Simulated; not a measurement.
**Sn (I4_1/amd): all-electron equation of state**

Aim: an all-electron equation of state, for Sn (I4_1/amd), run from a script.

All numbers are computed with the Python package of the program. Level of theory: DFT PBE, all-electron LAPW.

**Experimental background.**

White tin ($\beta$-Sn): measured values

Q: Which phase is meant, and what are its cell and bond lengths?
A: The phase is metallic white tin, tetragonal $I4_1/amd$, which survives metastably at low temperature, where grey tin is stable. Rietveld refinement of the tin in a ball-milled Si-Ni-Sn-Al composite gives $a = 5.8303 \pm 0.0002$ Å and $c = 3.1822 \pm 0.0001$ Å [7, 8]. Scanning 3DXRD on a whisker from a tin coating on copper gives smaller averages, 5.812 and 3.170 Å, which the source warns may not be stress-free [9]; the composite agrees better with the usual 5.83 and 3.18 Å. EXAFS on bulk tin at room temperature finds four neighbours at 3.02 Å and two at 3.18 Å [10]. Thermal expansion up to room temperature lengthens the cell by some tenths of a per cent over a static one, more along $c$ than along $a$.

Q: At what temperature does it become superconducting?
A: Resistance falls sharply to zero at 3.8 K in a film grown by molecular beam epitaxy on an InAlSb buffer [1]. Magnetometry on a $^{119}$Sn foil gives $3.85 \pm 0.05$ K [2]. Both lie slightly above the usual bulk value of 3.7 K.

Q: What is the $^{119}$Sn isomer shift?
A: At room temperature, relative to BaSnO$_3$, it is $2.56 \pm 0.01$ mm/s for $\beta$-Sn in a decomposed Sr-Sn-O sample [3] and $2.56 \pm 0.02$ mm/s for bulk metal [5]. A 30 nm polycrystalline film on SiO$_2$/Si gives $2.64 \pm 0.01$ mm/s relative to SnO$_2$ [4]. The two oxides have nearly the same zero, so the choice of reference does not explain the difference. A value quoted from earlier work is 2.60 mm/s at 4.2 K [3].

Q: How does the Knight shift respond to pressure?
A: NMR on high-purity powder gives the perpendicular component for $^{119}$Sn minus the $^{63}$Cu shift of copper metal. At 4.2 K this difference falls from 0.439% at ambient pressure to 0.342% at 9.33 GPa; at room temperature it falls from 0.463% to 0.363% at 8.89 GPa [11]. The copper shift must be added to obtain that of tin itself.

Q: What is known of its vibrations and its reaction with lithium?
A: The film on InAlSb shows a Raman peak at 125 cm$^{-1}$, assigned to the optical phonon of $\beta$-Sn [1]. In lithium cells at room temperature, the plateau assigned to Li$_2$Sn$_5$ formation lies at 0.64 V against Li/Li$^+$ [6]. Being measured under current during lithiation, it lies below the equilibrium voltage.

Sources

[1] "Controlling structural phases of Sn through lattice engineering" (2024, arXiv:2407.17609)
[2] "The influence of phonon softening on the superconducting critical temperature of Sn nanostructures" (2020, doi:10.1038/s41598-020-62617-4)
[3] "Negative ionic states of tin in the oxide superconductor Sr$_{3-x}$SnO revealed by M\"{o}ssbauer spectroscopy" (2019, arXiv:1911.12934)
[4] "Structural and electronic properties of the pure and stable elemental 3D topological Dirac semimetal $\alpha$-Sn" (2019, arXiv:1912.01470)
[5] "Role of Structure and Composition on the Performances of P-Type Tin Oxide Thin-Film Transistors Processed at Low-Temperatures" (2019, doi:10.3390/nano9030320)
[6] "Structural and Electrochemical Properties of Type VIII Ba8Ga16−δSn30+δ Clathrate (δ ≈ 1) during Lithiation" (2021, doi:10.1021/acsami.1c07240)
[7] "Role of silicon and carbon on the structural and electrochemical properties of Si-Ni$_{3.4}$Sn$_4$-Al-C anodes for Li-ion batteries" (2020, arXiv:2006.12552)
[8] "Impact of Surface Chemistry of Silicon Nanoparticles on the Structural and Electrochemical Properties of Si/Ni3.4Sn4 Com-posite Anode for Li-Ion Batteries" (2021, arXiv:2101.01560)
[9] "Scanning 3DXRD Measurement of Grain Growth, Stress, and Formation of Cu6Sn5 around a Tin Whisker during Heat Treatment" (2019, doi:10.3390/ma12030446)
[10] "Metallic tin quantum sheets confined in graphene toward high-efficiency carbon dioxide electroreduction" (2016, doi:10.1038/ncomms12697)
[11] "Space efficient opposed-anvil high-pressure cell and its application to optical and NMR measurements up to 9 GPa" (2009, arXiv:0910.1767)

This is context; the session makes no direct comparison.

## 1. The system

It takes space group I4_1/amd (No. 141, tetragonal). Conventional cell: a = 5.839 Å, b = 5.839 Å, c = 3.188 Å, α = 90.00°, β = 90.00°, γ = 90.00°. Sn (site symmetry -4m2) has 6 Sn at 3.03 to 3.19 Å as nearest neighbours.

No structure file is read: the coordinates are typed or built in the script.

## 2. The code

File eos_lapw.py:

```python
import warnings

import dft as az
from ase.eos import EquationOfState
from ase.units import GPa
import numpy as np

VECTORS = np.array([
    [-2.91964407, 2.91964407, 1.5938],
    [2.91964407, -2.91964407, 1.5938],
    [2.91964407, 2.91964407, -1.5938],
])
SITES = [
    ("Sn", [0.0, 0.0, 0.0]),
    ("Sn", [0.75, 0.25, 0.5]),
]


def build(cell):
    crystal = az.Crystal(lattice=az.Lattice.of(cell))
    for symbol, position in SITES:
        crystal = crystal.atom(symbol, position)
    return crystal

warnings.simplefilter("ignore", az.DeckWarning)

volumes, energies = [], []
for scale in np.linspace(0.92, 1.08, 5):
    cell = VECTORS * scale ** (1 / 3)
    setup = (
        build(cell).calculation()
        .occupations("Methfessel-Paxton", width=0.1)
        .functional("pbe")
        .kpoints(10, 10, 10)
        .pseudopotentials("all_electron", lapw=True)
    )
    summary = setup.run().report
    volumes.append(abs(np.linalg.det(cell)) / len(SITES))
    energies.append(summary["free_energy_ev"] / len(SITES))
    print(f"{scale:.3f} {volumes[-1]:9.4f} A^3/atom {energies[-1]:16.5f} eV/atom  (estimated basis error {1000 * summary['lapw_basis_errors']['total_ev_per_atom']:.2f} meV/atom)")
v0, e0, bulk = EquationOfState(volumes, energies, eos="birchmurnaghan").fit()
print(f"V0 = {v0:.4f} A^3/atom, B0 = {bulk / GPa:.1f} GPa")
```

## 3. The run

Command:

```console
$ python eos_lapw.py
```

The log of the run:

```text
0.920   24.9984 A^3/atom    -168089.31542 eV/atom  (estimated basis error 0.08 meV/atom)
0.960   26.0852 A^3/atom    -168089.36004 eV/atom  (estimated basis error 0.08 meV/atom)
1.000   27.1721 A^3/atom    -168089.38471 eV/atom  (estimated basis error 0.08 meV/atom)
1.040   28.2590 A^3/atom    -168089.39344 eV/atom  (estimated basis error 0.08 meV/atom)
1.080   29.3459 A^3/atom    -168089.38943 eV/atom  (estimated basis error 0.08 meV/atom)
V0 = 28.4234 A^3/atom, B0 = 47.4 GPa
```

Run time: 2.4 min. Hardware: 1 thread of Arm Neoverse V1, shared host; peak memory 0.58 GiB.

## 4. The engine's runs

From the records of these 5 runs:

| run | volume (Å³/atom) | energy from run 4 (meV/atom) | SCF cycles | CPU time (s) |
| --- | --- | --- | --- | --- |
| 1 | 24.998 | 78.02 | 8 | 28 |
| 2 | 26.085 | 33.40 | 8 | 29 |
| 3 | 27.172 | 8.73 | 8 | 29 |
| 4 | 28.259 | 0.00 | 8 | 29 |
| 5 | 29.346 | 4.00 | 8 | 29 |

Energies are free energies F = E - TS of the smeared occupations. 

## 5. Results

```
                      quantity           value
                 runs compared               5
               range of energy  78.02 meV/atom
lowest point, volume (Å³/atom)          28.259
      equilibrium volume (fit)   28.42 Å³/atom
            bulk modulus (fit)          47 GPa
```

In words: A third-order Birch-Murnaghan fit through the 5 points has its minimum at 28.42 Å³ an atom, 4.6 % above the typed cell, with a bulk modulus of 47 GPa and dB/dP = 4.8. From that minimum the energy rises by 78.2 meV an atom on the compressed side and 4.1 meV on the expanded side. The window is off centre, so dB/dP is rough. All-electron totals depend on functional, relativistic treatment and basis; only differences at equal settings carry meaning. Shape and fractional positions are held along the curve, so the bulk modulus is an upper value where they are free to relax.
